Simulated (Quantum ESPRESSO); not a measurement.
# Ge2W under changes of volume

One of the cells (15.049 Å³/atom); the others are scaled copies at fixed shape and fractional positions:

```xyz
3
Lattice="-1.6600 1.6600 4.0960 1.6600 -1.6600 4.0960 1.6600 1.6600 -4.0960" Properties=species:S:1:pos:R:3 pbc="T T T"
W     0.0000    0.0000    0.0000
Ge    0.0000    0.0000    5.4616
Ge    0.0000    0.0000    2.7304
```

- Program: Quantum ESPRESSO 7.5
- Functional: PBEsol
- Potentials or basis: GBRV 1.5 PBEsol
- Cutoff: 762 eV
- Density cutoff: 6095 eV
- k mesh: 11 × 11 × 11
- Occupations: fermi-dirac, width 0.05 eV
- Spin: no spin polarisation

```csv
volume (Å³/atom),energy over the lowest point (meV/atom),pressure (GPa),largest force (eV/Å)
14.146,23.01,11.0,0.519
14.447,7.13,6.1,0.552
14.748,0.00,1.7,0.582
15.049,?,?,?
15.350,8.29,-5.7,0.634
15.651,22.10,-8.9,0.657
15.952,41.42,-11.6,0.677
```

Problem. What does the run at 15.049 Å³/atom give?

Solution. Energy over the lowest point 0.67 meV/atom; pressure -2.2 GPa; largest force 0.609 eV/Å.

Worked out: A Birch-Murnaghan fit of order 3 (a polynomial in V^(-2/3)) to the other rows has its minimum at 14.87 Å³/atom with B0 = V·E''(V) = 195 GPa and B' = 4.7 at fixed shape and positions, which overstates the stiffness. It gives 0.67 meV/atom at 15.049 Å³/atom, against the run's 0.67, and -dE/dV = -2.3 GPa, against -2.2.

Energies are extrapolated to zero smearing.

Caveats: the cell's inner coordinates are idealised or old, which leaves forces on the atoms.

Timing: 7 timed runs behind this (PBEsol single point; inputs of 3 atoms) took 1.9 to 2.3 min of wall time each (median 2 min), on 2 MPI ranks of Arm Neoverse V1. Launch command: `OMP_NUM_THREADS=1 mpirun -n 2 pw.x -nk 2 -in pw.in > pw.out`. The hosts were shared, so the times are rough.
